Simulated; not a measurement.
# Cu(AsH3)(SMe) (CH6AsCuS): trial inputs and their diagnosis

Aim: try 3 inputs for Cu(AsH3)(SMe) (CH6AsCuS) as typed, read how each ends, and find what has to change.

Program: an electronic-structure code, Gaussian basis. Level of theory: the settings change from run to run. These are calculated values, not measurements.

**1. The molecule**

An earlier PBE0-D4/def2-SVP relaxation fixed the geometry.

10 atoms, charge 0, spin multiplicity 1.

Atoms are counted from 1 here; the program's logs count them from 0.

Bond lengths: Cu1–As2 2.293 Å, Cu1–S6 2.148 Å, As2–H3 1.512 Å, As2–H4 1.511 Å, As2–H5 1.512 Å, S6–C7 1.828 Å, C7–H8 1.101 Å, C7–H9 1.101 Å, C7–H10 1.101 Å. Angles: As2–Cu1–S6 177.1°, Cu1–As2–H3 120.6°, Cu1–As2–H4 119.3°, Cu1–As2–H5 120.6°, H3–As2–H4 97.0°, H3–As2–H5 96.9°, H4–As2–H5 97.0°, Cu1–S6–C7 102.6°, S6–C7–H8 112.4°, S6–C7–H9 107.7°, S6–C7–H10 112.5°, H8–C7–H9 107.6°, H8–C7–H10 108.7°, H9–C7–H10 107.6°.

**2. Input 1**

Input file in.yaml:

```yaml
crystal:
  periodic: [false, false, false]
  atoms:
    - {symbol: Cu, position_ang: [0.338747, -0.958990, 0.086191]}
    - {symbol: As, position_ang: [0.247912, -0.817918, 2.360096]}
    - {symbol: H, position_ang: [1.224420, 0.238082, 3.229823]}
    - {symbol: H, position_ang: [0.931880, -2.038834, 3.218367]}
    - {symbol: H, position_ang: [-1.115399, -0.601310, 3.259354]}
    - {symbol: S, position_ang: [0.344516, -0.702789, -2.158461]}
    - {symbol: C, position_ang: [-0.401132, 0.926278, -2.407630]}
    - {symbol: H, position_ang: [-1.328291, 0.983130, -2.055363]}
    - {symbol: H, position_ang: [-0.404311, 1.083266, -3.439823]}
    - {symbol: H, position_ang: [0.208037, 1.579948, -2.121448]}
basis:
  gaussian: {orbitals: STO-3G, fitting: {mean_field: cc-pVTZ-jkfit}}
total_charge: -1
magnetization: {spin_polarized: false, initial_magnetization: 1}
hamiltonian: {xc: {name: wB97X-V}}
scf: {omitted_lower_state_checks: [starts]}
output: {forces: true}
```

On the command line:

```console
> dft run in.yaml --threads 4 --pin off --events-out ev --progress --plain --max-ram 3916MiB
```

What it wrote:

```text
Functional definition: wB97X-V
  name "wB97X-V"
  cite "Mardirossian & Head-Gordon, Phys. Chem. Chem. Phys. 16, 9904 (2014) doi:10.1039/C3CP54374A"
  cite "Becke, J. Chem. Phys. 107, 8554 (1997) doi:10.1063/1.475007"
  cite "Vydrov & Van Voorhis, J. Chem. Phys. 133, 244103 (2010) doi:10.1063/1.3521275"
  parameter omega = 0.3/bohr
  parameter cx = 0.167
  parameter cx1 = 0.603
  parameter cx2 = 1.194
  parameter css0 = 0.556
  parameter css1 = -0.257
  parameter cos0 = 1.219
  parameter cos1 = -1.850
  parameter b = 6.0
  parameter c = 0.01
  exchange = spin_sum(e_x_unif_sr(omega)*poly(b97_u_x, 1 - cx, cx1, cx2)) + cx*exact_x_sr(omega) + exact_x_lr(omega)
  correlation = spin_sum(e_c_pw_same_spin*poly(b97_u_same, css0, css1))
      + integral(e_c_pw_opposite_spin*poly(b97_u_opposite, cos0, cos1)) + vv10(b, c)
these checks for a lower state are left out or cut short: starts
Error: <dir> the basis set cc-pVTZ-JKFIT has no functions for Cu
```

Wall time 0.1 s (4 threads of Arm Neoverse V1, shared host).

Diagnosis: The program refused the input. The fitting set named has no entry for an element of this molecule. Cure: leave the fitting key out, or name a set that covers all elements and suits the basis. The input also asks for charge -1 and multiplicity 2, not those of the species named; set them back first. Its coordinates are also moved off the relaxed structure.

**3. Input 2**

Input file in.yaml:

```yaml
crystal:
  periodic: [false, false, false]
  atoms:
    - {symbol: Cu, position_ang: [0.288851, -0.707983, 0.133285]}
    - {symbol: As, position_ang: [0.322374, -0.783912, 2.424945]}
    - {symbol: H, position_ang: [1.107909, 0.237013, 3.216724]}
    - {symbol: H, position_ang: [0.867993, -2.012596, 3.115276]}
    - {symbol: H, position_ang: [-0.960754, -0.680599, 3.218159]}
    - {symbol: S, position_ang: [0.298654, -0.735583, -2.014610]}
    - {symbol: C, position_ang: [-0.374721, 0.910432, -2.436266]}
    - {symbol: H, position_ang: [-1.401646, 1.051428, -2.066426]}
    - {symbol: H, position_ang: [-0.401398, 0.990432, -3.533733]}
    - {symbol: H, position_ang: [0.252747, 1.731366, -2.057374]}
basis:
  gaussian: {orbitals: 6-31G, final_grid: {core_spheres: 1, valence_spheres: 1, degree: 3}}
hamiltonian: {xc: {name: PBE}}
scf: {omitted_lower_state_checks: [starts]}
output: {forces: true}
```

Same command.

What it wrote:

```text
Functional definition: PBE
  name "PBE"
  cite "Perdew, Burke & Ernzerhof, Phys. Rev. Lett. 77, 3865 (1996) doi:10.1103/PhysRevLett.77.3865"
  parent pbe
  parameter kappa = 0.804
  parameter beta = 0.06672455060314922
  exchange = pbe_x(kappa = kappa, mu = beta*pi^2/3)
  correlation = pbe_c(beta = beta)
these checks for a lower state are left out or cut short: starts
1322 factors; their error is unknown
mean field evaluation 1: about -117404.0950 eV, gradient 5.6e1 eV
mean field evaluation 2: about -116577.7430 eV, gradient 5.1e2 eV
mean field evaluation 4: about -117409.7729 eV, gradient 1.4e1 eV
mean field evaluation 8: about -117410.6354 eV, gradient 4.6e-1 eV
mean field evaluation 16: about -117569.4098 eV, gradient 4.7e1 eV
mean field evaluation 32: about -117580.9298 eV, gradient 2.8e-4 eV
mean field -117580.92980848 eV, -4321.0194712449 hartree, gradient 5.7e-6 eV, S^2 0.000000; 0 other end points of the search recorded, 0 dependent functions left out
the calculation of the forces begins
reference -117580.93012408 eV, -4321.0194828430 hartree; 45, 45 occupied and 47, 47 virtual orbitals, 1322 factors
Total energy: -117580.93012408 eV, -4321.0194828430 hartree
Atom 0 at     0.288851    -0.707983     0.133285 Å, force     1.271988     5.259855     8.002282 eV/Å
Atom 1 at     0.322374    -0.783912     2.424945 Å, force    -2.868891     4.430438    -7.718165 eV/Å
Atom 2 at     1.107909     0.237013     3.216724 Å, force    -0.139046     0.031869    -0.156599 eV/Å
Atom 3 at     0.867993    -2.012596     3.115276 Å, force     1.510939    -4.788595     2.920310 eV/Å
Atom 4 at    -0.960754    -0.680599     3.218159 Å, force     0.019233     0.014950    -0.148724 eV/Å
Atom 5 at     0.298654    -0.735583    -2.014610 Å, force    -2.141865     1.922652   -11.441436 eV/Å
Atom 6 at    -0.374721     0.910432    -2.436266 Å, force     0.141191    -1.148272    12.490818 eV/Å
Atom 7 at    -1.401646     1.051428    -2.066426 Å, force     3.724499    -1.260893    -2.117574 eV/Å
Atom 8 at    -0.401398     0.990432    -3.533733 Å, force     0.261929    -0.921942     0.290261 eV/Å
Atom 9 at     0.252747     1.731366    -2.057374 Å, force    -1.779978    -3.540063    -2.121171 eV/Å
Dipole moment:    -0.209066     0.485690     0.063897 e Å
Checks for a lower state left out: starts
```

It took 2.1 s on 4 threads of Arm Neoverse V1, shared host.

What is wrong: It ended without an error, which proves nothing about the input. The integration grid is far too coarse. Its energy carries the error of the grid. Cure: drop final_grid and take the default grid.

**4. Input 3**

Input file in.yaml:

```yaml
crystal:
  periodic: [false, false, false]
  atoms:
    - {symbol: Cu, position_ang: [0.248750, -0.704726, 0.160340]}
    - {symbol: As, position_ang: [0.408202, -0.730539, 2.385075]}
    - {symbol: H, position_ang: [0.872383, 0.247203, 2.932080]}
    - {symbol: H, position_ang: [0.914029, -1.877586, 3.093874]}
    - {symbol: H, position_ang: [-0.867580, -0.383951, 3.197729]}
    - {symbol: S, position_ang: [0.307669, -0.814219, -2.198034]}
    - {symbol: C, position_ang: [-0.561802, 0.766946, -2.455828]}
    - {symbol: H, position_ang: [-1.602213, 1.366890, -1.833308]}
    - {symbol: H, position_ang: [-0.725181, 1.073650, -3.579730]}
    - {symbol: H, position_ang: [0.284882, 1.751538, -2.048079]}
basis:
  gaussian: {orbitals: aug-cc-pVDZ}
hamiltonian: {xc: {name: B3LYP-D3}}
output: {forces: true}
```

Same command.

What it wrote:

```text
Error: YAML parse error: error: line 16 column 19: hamiltonian.xc: no functional is named "B3LYP-D3"; the names, which are not case-sensitive, are SVWN5, SPW92, PBE, PBE0, PBEsol, revPBE, revPBE0, RPBE, rPW86-PBE, HSE06, wPBEh, LC-wPBE, HISS, HF, BLYP, B3LYP, B3LYP5, BHLYP, CAM-B3LYP, r2SCAN, r2SCANh, r2SCAN0, r2SCAN50, B97, wB97, wB97X, wB97X-V, B97M-V, wB97M-V, B2PLYP, B2GP-PLYP, PBE0-DH, PBE-QIDH
  --> <input>:16:19
   |
14 | basis:
15 |   gaussian: {orbitals: aug-cc-pVDZ}
16 | hamiltonian: {xc: {name: B3LYP-D3}}
   |                   ^ hamiltonian.xc: no functional is named "B3LYP-D3"; the names, which are not case-sensitive, are SVWN5, SPW92, PBE, PBE0, PBEsol, revPBE, revPBE0, RPBE, rPW86-PBE, HSE06, wPBEh, LC-wPBE, HISS, HF, BLYP, B3LYP, B3LYP5, BHLYP, CAM-B3LYP, r2SCAN, r2SCANh, r2SCAN0, r2SCAN50, B97, wB97, wB97X, wB97X-V, B97M-V, wB97M-V, B2PLYP, B2GP-PLYP, PBE0-DH, PBE-QIDH
17 | output: {forces: true}
   |
```

Wall time 0.05 s (4 threads of Arm Neoverse V1, shared host).

**Diagnosis.** Refused before any calculation. The method's name isn't one that the program takes here. Its coordinates are also moved off the relaxed structure (shortest distance 1.18 Å, against 1.10 Å), and have to be restored too. Fix: name a functional that the program knows.

**5. Summary**

```tsv
input	level	ended	cause	time
1	wB97X-V/STO-3G	refused	the fitting set named has no entry for an element of this molecule	0.1 s
2	PBE/6-31G	converged	the integration grid is far too coarse	2.1 s
3	B3LYP-D3/aug-cc-pVDZ	refused	the method's name isn't one that the program takes here	0.05 s
```

In words: 2 refused, 1 converged. A refusal costs next to no computing time. The dangerous case is the input that converges on a wrong geometry, charge, spin, basis or grid: often only a look at the input shows it.
